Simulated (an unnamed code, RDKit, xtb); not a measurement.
# C8H16: ranking a sample of isomers, part 2 of 2

A sample of isomers of C8H16 is drawn. Aim: find which of them has the lowest free energy at 298.15 K, then its properties. The sample is small against all isomers, and the most stable one of this formula need not be in it.

xtb, the unnamed code and PySCF; isolated molecules. Earlier steps stand in the parts before.

### Step 9. Energies at the top level

Single points at PBE0-D4/def2-TZVP on the refined geometries decide the order.

c896a, PBE0-D4/def2-TZVP:

File input.yaml:

```yaml
crystal:
  periodic: [false, false, false]
  atoms:
    - {symbol: C, position_ang: [-1.921840, -0.279901, 1.076916]}
    - {symbol: C, position_ang: [-0.877344, -0.783498, 0.076737]}
    - {symbol: C, position_ang: [-1.478313, -0.722502, -1.326390]}
    - {symbol: C, position_ang: [0.386067, 0.095459, 0.124060]}
    - {symbol: C, position_ang: [1.185457, -0.044230, 1.415411]}
    - {symbol: C, position_ang: [1.551169, -1.499474, 1.686190]}
    - {symbol: C, position_ang: [0.313911, -2.390539, 1.686701]}
    - {symbol: C, position_ang: [-0.480300, -2.237070, 0.393722]}
    - {symbol: H, position_ang: [-1.557995, -0.294689, 2.114437]}
    - {symbol: H, position_ang: [-2.830359, -0.901950, 1.036771]}
    - {symbol: H, position_ang: [-2.214779, 0.756510, 0.844539]}
    - {symbol: H, position_ang: [-2.380653, -1.350894, -1.399379]}
    - {symbol: H, position_ang: [-0.759088, -1.077189, -2.081973]}
    - {symbol: H, position_ang: [-1.764062, 0.308310, -1.591328]}
    - {symbol: H, position_ang: [0.105326, 1.149473, -0.044145]}
    - {symbol: H, position_ang: [1.034502, -0.189073, -0.724735]}
    - {symbol: H, position_ang: [0.602388, 0.351996, 2.265093]}
    - {symbol: H, position_ang: [2.095186, 0.575530, 1.358873]}
    - {symbol: H, position_ang: [2.244816, -1.848156, 0.899023]}
    - {symbol: H, position_ang: [2.094726, -1.591006, 2.640697]}
    - {symbol: H, position_ang: [-0.321712, -2.135684, 2.552701]}
    - {symbol: H, position_ang: [0.601473, -3.445717, 1.823856]}
    - {symbol: H, position_ang: [-1.386371, -2.866665, 0.420089]}
    - {symbol: H, position_ang: [0.133063, -2.616157, -0.444105]}
basis:
  gaussian:
    orbitals: def2-TZVP
hamiltonian:
  xc: {name: PBE0}
  dispersion: d4
```

Started as:

```
$ dft run input.yaml --threads 2 --pin off --max-ram 5220MiB --events-out events.jsonl --progress --plain --runs-dir runs
```

Log:

```text
Warning: RAYON_NUM_THREADS=2 ignored (pool sized by the plan → 2); use --threads N
Functional definition: PBE0
  name "PBE0"
  parameter a = 0.25
  parameter kappa = 0.804
  parameter beta = 0.06672455060314922
  exchange = (1 - a)*pbe_x(kappa = kappa, mu = beta*pi^2/3) + a*exact_x
  correlation = pbe_c(beta = beta)
2144 factors; their error is unknown
mean field evaluation 1: about -8532.1639 eV, gradient 8.7e1 eV
mean field evaluation 2: about -8515.0279 eV, gradient 1.2e2 eV
mean field evaluation 4: about -8550.4449 eV, gradient 5.8e0 eV
mean field evaluation 8: about -8550.5094 eV, gradient 7.4e-2 eV
mean field evaluation 16: about -8550.4551 eV, gradient 1.1e-4 eV
mean field -8550.45513398 eV, -314.2234304673 hartree, gradient 5.2e-5 eV, S^2 0.000000; 0 other end points of the search recorded, 0 dependent functions left out
reference -8550.45517477 eV, -314.2234319661 hartree; 32, 32 occupied and 312, 312 virtual orbitals, 2144 factors
Total energy: -8550.99233874 eV, -314.2431723779 hartree
```

Wall time 14 s (2 threads of Intel Xeon Platinum 8259CL at 2.50GHz (Skylake/Cascade Lake), shared host); peak memory 1 GiB.

### Step 10. c607a at PBE0-D4/def2-TZVP

File input.yaml:

```yaml
crystal:
  periodic: [false, false, false]
  atoms:
    - symbol: C
      position_ang: [-3.092472, -1.934987, 0.510191]
    - symbol: C
      position_ang: [-1.919471, -1.484767, -0.347052]
    - symbol: C
      position_ang: [-0.778462, -0.815531, 0.417906]
    - symbol: C
      position_ang: [0.261608, -0.233341, -0.540890]
    - symbol: C
      position_ang: [1.414829, 0.445284, 0.189539]
    - symbol: C
      position_ang: [2.077122, -0.501101, 1.184374]
    - symbol: C
      position_ang: [1.053918, -1.080199, 2.154469]
    - symbol: C
      position_ang: [-0.100446, -1.753458, 1.419139]
    - symbol: H
      position_ang: [-2.804731, -2.718075, 1.228122]
    - symbol: H
      position_ang: [-3.904531, -2.344513, -0.109569]
    - symbol: H
      position_ang: [-3.508565, -1.093853, 1.088346]
    - symbol: H
      position_ang: [-1.512659, -2.347865, -0.905490]
    - symbol: H
      position_ang: [-2.282309, -0.778211, -1.114010]
    - symbol: H
      position_ang: [-1.208723, 0.029182, 0.993060]
    - symbol: H
      position_ang: [-0.225084, 0.475491, -1.231915]
    - symbol: H
      position_ang: [0.658755, -1.052783, -1.169364]
    - symbol: H
      position_ang: [1.029825, 1.328286, 0.731542]
    - symbol: H
      position_ang: [2.154866, 0.825106, -0.533757]
    - symbol: H
      position_ang: [2.880684, 0.016161, 1.733807]
    - symbol: H
      position_ang: [2.560297, -1.327424, 0.631521]
    - symbol: H
      position_ang: [0.653250, -0.266077, 2.785703]
    - symbol: H
      position_ang: [1.535306, -1.794820, 2.842044]
    - symbol: H
      position_ang: [-0.834713, -2.134747, 2.146612]
    - symbol: H
      position_ang: [0.279466, -2.636027, 0.869945]
basis:
  gaussian:
    orbitals: def2-TZVP
hamiltonian:
  xc: pbe0
  dispersion: d4
```

Started as:

```
$ dft run input.yaml --threads 2 --pin off --max-ram 5220MiB --events-out events.jsonl --progress --plain --runs-dir runs
```

Log (excerpt; [...] marks lines left out):

```text
Warning: RAYON_NUM_THREADS=2 ignored (pool sized by the plan → 2); use --threads N
[... 7 set-up lines as earlier in the session ...]
2144 factors; their error is unknown
mean field evaluation 1: about -8532.5291 eV, gradient 8.6e1 eV
mean field evaluation 2: about -8518.5680 eV, gradient 1.1e2 eV
mean field evaluation 4: about -8550.4567 eV, gradient 5.2e0 eV
mean field evaluation 8: about -8550.5117 eV, gradient 6.7e-2 eV
mean field evaluation 16: about -8550.4578 eV, gradient 1.1e-4 eV
mean field -8550.45780011 eV, -314.2235284457 hartree, gradient 5.9e-5 eV, S^2 0.000000; 0 other end points of the search recorded, 0 dependent functions left out
reference -8550.45784249 eV, -314.2235300031 hartree; 32, 32 occupied and 312, 312 virtual orbitals, 2144 factors
Total energy: -8550.95372933 eV, -314.2417535081 hartree
```

Run time: 14 s. Hardware: 2 threads of Intel Xeon Platinum 8259CL at 2.50GHz (Skylake/Cascade Lake), shared host; peak memory 1 GiB.

### Step 11. Putting it together

Energies in kcal/mol from c896a; G adds the thermal terms to the PBE0-D4/def2-TZVP energy. The columns left of the relaxed level are at the tight-binding geometries.

```tsv
label	SMILES	spin	GFN2-xTB	HF/STO-3G	r2SCAN-D4/def2-SVP	PBE0-D3(BJ)/def2-SVP	PBE0-D4/def2-TZVP	G	share at equilibrium
c896a	CC1(C)CCCCC1	singlet	0.0	0.0	0.0	0.0	0.0	0.0	70.4 %
c607a	CCC1CCCCC1	singlet	1.5	-1.2	1.3	0.7	0.9	0.7	22.9 %
c639a	C[C@@H]1CCCC[C@@H]1C	singlet	1.7	0.6	1.3	1.0	1.3	1.4	6.5 %
c882a	CC[C@@H]1CCC[C@H]1C	singlet	4.2	3.2	6.7	5.9	5.2	3.8	0.1 %
c776a	CCCC1CCCC1	singlet	5.8	3.5	8.6	7.7	6.9	5.3	< 0.1 %
c910b	CCC1(C)CCCC1	singlet	4.3	6.0	7.9	7.5	6.6	5.5	< 0.1 %
c635a	C1CCCCCCC1	singlet	13.3	11.6	11.6	10.6	11.4	12.8	< 0.1 %
```

Lowest found: c896a, `CC1(C)CCCCC1`, a singlet. Some bond lengths: C1–C2 1.531 Å, C2–C3 1.528 Å, C2–C4 1.540 Å, C4–C5 1.525 Å, C5–C6 1.525 Å, C6–C7 1.525 Å, C2–C8 1.540 Å, C7–C8 1.525 Å, C1–H9 1.100 Å, C1–H10 1.102 Å, C1–H11 1.102 Å, C3–H12 1.102 Å, C3–H13 1.102 Å, C3–H14 1.102 Å, C4–H15 1.104 Å, C4–H16 1.105 Å. Some angles: C1–C2–C3 108.6°, C1–C2–C4 110.6°, C1–C2–C8 110.6°, C3–C2–C4 109.2°, C3–C2–C8 109.2°, C4–C2–C8 108.7°, C2–C4–C5 113.8°, C4–C5–C6 111.3°, C5–C6–C7 111.3°, C6–C7–C8 111.3°.

```xyz
24

C    -1.9218   -0.2799    1.0769
C    -0.8773   -0.7835    0.0767
C    -1.4783   -0.7225   -1.3264
C     0.3861    0.0955    0.1241
C     1.1855   -0.0442    1.4154
C     1.5512   -1.4995    1.6862
C     0.3139   -2.3905    1.6867
C    -0.4803   -2.2371    0.3937
H    -1.5580   -0.2947    2.1144
H    -2.8304   -0.9020    1.0368
H    -2.2148    0.7565    0.8445
H    -2.3807   -1.3509   -1.3994
H    -0.7591   -1.0772   -2.0820
H    -1.7641    0.3083   -1.5913
H     0.1053    1.1495   -0.0441
H     1.0345   -0.1891   -0.7247
H     0.6024    0.3520    2.2651
H     2.0952    0.5755    1.3589
H     2.2448   -1.8482    0.8990
H     2.0947   -1.5910    2.6407
H    -0.3217   -2.1357    2.5527
H     0.6015   -3.4457    1.8239
H    -1.3864   -2.8667    0.4201
H     0.1331   -2.6162   -0.4441
```

### Step 12. Outcome

This closing draws on all 2 parts.

| quantity | value |
| --- | --- |
| lowest structure found | CC1(C)CCCCC1, singlet |
| next finalist | CCC1CCCCC1, singlet, 0.7 kcal/mol higher in G |
| share at equilibrium, among the finalists | 70.4 % |
| funnel | 43 starts, 43 minima at GFN2-xTB, 19 screening runs, 7 relaxed, 7 ranked |

The lowest structure found is `CC1(C)CCCCC1`. Its margin of 0.7 kcal/mol is inside the likely error of PBE0-D4/def2-TZVP with harmonic terms (about 3 kcal/mol), so the order of the first two is not settled. GFN2-xTB, r2SCAN-D4/def2-SVP and PBE0-D3(BJ)/def2-SVP already put its bonding pattern lowest among the structures in one piece; HF/STO-3G favours the singlet CCC1CCCCC1. 27 minima inside the window were never screened. Measured heats of formation are -180.9 kJ/mol (298.15 K; CRC Handbook of Chemistry and Physics) for c896a and -171.5 kJ/mol (298.15 K; CRC Handbook of Chemistry and Physics) for c607a: a difference of +9.4 kJ/mol, against +5.0 calculated. Lowest found is not proven lowest: the search is finite, and each finalist counts with one conformer. Only 14 drawn patterns were tried, so whole families of isomers are missing, and the result ranks this sample alone. The lowest isomer need not be the one that is made and kept in a bottle, which depends on barriers.
